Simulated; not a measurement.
# HgSe: response to strain, part 2 of 2

Aim: deform HgSe (equal xx and yy strain of -2 %) and compute stress, forces and field gradients with LAPW, PAW and all-electron datasets made for the crystal.

DFT PBEsol; a database cell (COD). «Crystal datasets» are all-electron PAW datasets made for this crystal. The steps go on from the part before.

### Step 5. Datasets made for this crystal

input.yaml

```yaml
crystal:
  lattice:
    - [0.0, 2.97528, 3.036]
    - [2.97528, 0.0, 3.036]
    - [2.97528, 2.97528, 0.0]
  atoms:
    - { symbol: Hg, position: [0.0, 0.0, 0.0] }
    - { symbol: Se, position: [0.75, 0.75, 0.75] }
kpoints:
  mp_grid: { grid: [8, 8, 8] }
scf:
  occupations: { method: fermi_dirac, width: 0.01 }
hamiltonian:
  xc: pbesol
  pseudopotentials: { kind: all_electron, datasets: crystal }
output:
  forces: true
  stress: true
  eigenvalues: true
  efg: { contact_densities: true }
```

The run is started by

```sh
$ dft run input.yaml --threads 1 --pin off --max-ram 3072MiB --backend cpu --events-out ev --progress --plain --runs-dir out
```

Log:

```text
hamiltonian.pseudopotentials.datasets: crystal makes datasets for this crystal and solves the spheres of its atoms anew in each pass: cutoff 240.0 eV, the density's 960.0 eV; for an error of 0.50 meV an atom under PBE, 1.0 meV for the cell; an energy difference from a run of another recipe may be off by several times the error for the cell, under r2SCAN by more, where some 0.1 meV an atom stays at smaller errors; Se in spheres of 1.217 Å, 6 of its electrons in bands, 10 on its site; Hg in spheres of 1.376 Å, 12 of its electrons in bands, 8 on its site; only band paths and densities of states list, in semicore columns, the levels of the semicore shells that are solved separately: 3d of Se, 5s of Hg, 5p of Hg
Hg: output.efg is read without spin–orbit coupling, which moves field gradients at and beside such atoms by some per cent and up to a factor of two; PAW files take it under magnetization.noncollinear and magnetization.spin_orbit
Engine: dft
Pseudopotentials: kind: all_electron
Pseudopotential: Hg, paw, valence charge 20, recommended cutoff 240 eV (normal), Koelling and Harmon's equation, gaussian nucleus
Pseudopotential: Se, paw, valence charge 16, recommended cutoff 240 eV (normal), Koelling and Harmon's equation, gaussian nucleus
Functional definition: PBEsol
  exchange = pbesol_x
  correlation = pbesol_c
Crystal: 2 atoms, lattice volume = 53.751 Å³
Basis set: ecut = 240 eV, 459 PW (Γ), exchange–correlation on 48×48×48 points (8 copies of the dense FFT grid, shifted against one another)
Bands: 13, of which v1, the nominal top of the filled ones, is band 9 counted from 1 (8 counted from 0)
Symmetry: 8 space group operations
Space group: I-4m2 (ITA 119), of the structure as read, at distance tolerance 3.8e-5 Å
k-points: 59 of 512 (time reversal used)
Non-local potential: Hg, projectors of the file, l = 0: 1, l = 1: 1, l = 2: 2
Non-local potential: Se, projectors of the file, l = 0: 1, l = 1: 1
PAW form: soft (Blöchl's): semilocal exchange-correlation on the pseudo side does not see the compensation charge
PAW one-centre angular grid: Hg, 590 points (default); XC on its mesh's 1813 points in the sphere
PAW one-centre angular grid: Se, 110 points (default); XC on its mesh's 1863 points in the sphere
Initial density: superposition of atomic densities (neutral atoms: chi_scale 0, normalization atom)
Initial wavefunctions: pseudopotential atomic-orbital guess
Functional: x = pbesol(κ = 0.804, μ = 0.12345679012345678), c = pbesol(β = 0.046)
iter 1 solved again at ethr=5.42e-3 eV; its pass at ethr=1.00e-1 eV (dr2=9.76e-1 eV) is discarded
SCF iter   1: F=—  HF=-599765.886370 eV  |F-HF|=—  |Δ(HF+E_count)|=         —  Δρ=3.00e-2  dr2=9.33e-1  ethr=5.42e-3  ⟨swp⟩=2.7  Hψ=4309  notcnv=0
preconditioner: auto → none  [insulator: Δε(μ)=0.615 eV  Ē_g=10.992 eV  σ=0.010 eV  W_gap=0.50  n_scr=14 (ndim 8)  ℏωp=21.5 eV  f_vac=0.014  D(μ)=0.20/eV (n_scr^D=0)  ε∞_Penn≈4.8]
iter 2 solved again at ethr=4.16e-4 eV; its pass at ethr=5.18e-3 eV (dr2=7.50e-2 eV) is discarded
SCF iter   2: F=—  HF=-599765.624702 eV  |F-HF|=—  |Δ(HF+E_count)|=   2.62e-1  Δρ=1.29e-2  dr2=7.62e-2  ethr=4.16e-4  ⟨swp⟩=2.1  Hψ=3685  notcnv=0  defer=4
SCF iter   3: F=—  HF=-599765.599854 eV  |F-HF|=—  |Δ(HF+E_count)|=   2.48e-2  Δρ=4.73e-3  dr2=1.07e-2  ethr=4.16e-4  ⟨swp⟩=3.1  Hψ=2196  notcnv=0  defer=5
SCF iter   4: F=—  HF=-599765.597703 eV  |F-HF|=—  |Δ(HF+E_count)|=   2.15e-3  Δρ=8.56e-4  dr2=2.90e-4  ethr=5.96e-5  ⟨swp⟩=3.0  Hψ=2030  notcnv=0  defer=4
SCF iter   5: F=—  HF=-599765.599810 eV  |F-HF|=—  |Δ(HF+E_count)|=   2.11e-3  Δρ=1.76e-4  dr2=9.02e-6  ethr=1.61e-6  ⟨swp⟩=3.1  Hψ=2376  notcnv=0  defer=6
SCF iter   6: F=—  HF=-599765.599800 eV  |F-HF|=—  |Δ(HF+E_count)|=   1.09e-5  Δρ=6.56e-5  dr2=1.35e-6  ethr=5.01e-8  ⟨swp⟩=3.0  Hψ=1422  notcnv=0  defer=1
SCF iter   7: F=—  HF=-599765.599799 eV  |F-HF|=—  |Δ(HF+E_count)|=   5.02e-7  Δρ=1.24e-5  dr2=8.45e-8  ethr=7.50e-9  ⟨swp⟩=3.0  Hψ=1505  notcnv=0  defer=1
SCF iter   8: F=-599765.599799 eV  HF=-599765.599799 eV  |F-HF|=1.05e-9  |Δ(HF+E_count)|=   1.51e-8  Δρ=1.28e-6  dr2=9.66e-10  ethr=4.70e-10  ⟨swp⟩=3.0  Hψ=1795  notcnv=0
SCF 1 converged in 8 iterations: F = -599765.599796 eV  dr2 = 9.66e-10
  Residual-converged pass: ⟨swp⟩=2.7  Hψ=1343  notcnv=0  max |occ|·‖R‖ = 4.9e-6 eV (tolerance 5.3e-6 eV)  dr2=9.90e-10  dr2_onsite=2.59e-9  max |Δocc| = 1.2e-12
SCF converged after 8 iterations
Free energy (F): -599765.599796 eV
Harris-Foulkes:  -599765.599796 eV  (|F-HF|=1.05e-9)
Internal energy: -599765.599741 eV  (E = F + TS)
E sigma→0 (E₀):  -599765.599769 eV
Entropy (-TS):   -0.000054 eV (-0.027 meV/atom)
Past the cutoff: the bands carry plane waves up to 1.75 times it, of which those up to 1.5 times it add -0.000330 eV an atom, each by itself; the spheres take 0.000687 eV an atom off the energy for waves past 1.75 times it
By the cutoff:   a pressure is off by up to 0.009 GPa (1.2 times the spheres' own share and the shells' term, over an atom's volume, and 0.004 GPa: a bound that held against runs at twice the plane waves)
Past the cutoffs: a stress includes 0.0018 GPa for waves and charges beyond them, in addition to the slope of what the spheres take
In the spheres:  the bands' charges fall short by 5.1e-8 e at most (sound up to 1e-3), those of shells solved beside the bands by 5.0e-8 e (sound up to 5e-4)
Fermi energy:    11.171341 eV
--- Per-component energies (eV) ---
  The terms above E_closure are by the made datasets' own strengths, without shells solved beside the bands.
--- Forces (eV/Å), atoms counted from 1 ---
  atom   1  Hg     0.00000000    -0.00000000     0.00000000
  atom   2  Se     0.00000000    -0.00000000     0.00000000
  max |Σ_I F_I| component: 9.02e-17 eV/Å
--- Stress (GPa, compression-positive) ---
        4.414189       0.000000       0.000000
        0.000000       4.414189       0.000000
        0.000000       0.000000       4.214322
  P = ⅓ Tr σ = 4.3476 GPa (43.476 kbar)
  It holds what live shells' own plane waves past their cutoff add
--- PAW observables at the nuclei: V_zz in 10²¹ V/m², potentials from the cell's mean, atoms counted from 1 ---
  atom   1  Hg V_zz =    -1.249944   η = 0.0000   by run symmetry: allowed
            electrostatic potential = -16786.144375 V   contact ρ = 14102530.817564 e/Å³
  atom   2  Se V_zz =    +0.667792   η = 0.0000   by run symmetry: allowed
            electrostatic potential = -4710.077178 V   contact ρ = 262468.247040 e/Å³
--- Band table (eV; the first three rows and the last of 59) ---
  k-point 0: bands = ["-2.6854", "3.6782", "3.6898", "3.6898", "4.5059", "4.5291", "10.1694", "11.0980", "11.1713", "11.1713", "16.5112"]
  k-point 1: bands = ["-2.6108", "3.7052", "3.7198", "3.7240", "4.5043", "4.5247", "9.2356", "10.9434", "10.9975", "11.7458", "16.1554"]
  k-point 2: bands = ["-2.4245", "3.7864", "3.8006", "3.8492", "4.5144", "4.5261", "7.7565", "10.5468", "10.6124", "12.1686", "16.3950"]
  k-point 58: bands = ["-1.9707", "3.8110", "4.2538", "4.2538", "4.6480", "4.8924", "5.7281", "8.6733", "8.6733", "13.9702", "14.0172"]
```

It took 12 s on 1 thread of Arm Neoverse V1, shared host; peak memory 0.6 GiB.

Result: pressure 4.35 GPa; no gap; Vzz Hg1 -1.25 (η = 0.00), Se2 0.67 (η = 0.00) (10²¹ V/m²).

### Step 6. Stress and forces compared

Stress (GPa, compression positive):

| method | xx | yy | zz | yz | xz | xy |
| --- | --- | --- | --- | --- | --- | --- |
| LAPW | 4.42 | 4.42 | 4.22 | 0.00 | 0.00 | 0.00 |
| PAW | 4.40 | 4.40 | 4.19 | 0.00 | 0.00 | 0.00 |
| crystal datasets | 4.41 | 4.41 | 4.21 | 0.00 | 0.00 | 0.00 |

```
          method  pressure (GPa)  Vzz Hg1 (10²¹ V/m²)  Vzz Se2 (10²¹ V/m²)  SCF cycles, all passes
            LAPW            4.35                    –                    –                       7
             PAW            4.33                -1.27                 0.66                       6
crystal datasets            4.35                -1.25                 0.67                       8
```

### Step 7. Summary of results

What follows sums up all 2 parts.

| quantity | value |
| --- | --- |
| pressure | LAPW 4.35, PAW 4.33, crystal datasets 4.35 GPa |
| largest shear or deviatoric stress (LAPW) | 0.13 GPa |

The largest part of the stress beyond the pressure is 0.13 GPa in size, in the zz component; the atoms are carried along and not relaxed. No run of the undeformed cell stands beside it, so the pressure holds what the given cell had before the change. PAW: stress within 0.02 GPa of LAPW. Crystal datasets: stress within 0.01 GPa of LAPW. Spin-orbit coupling is left out, though the cell holds Hg; in elements this heavy it can shift bands and gaps by tenths of an eV.
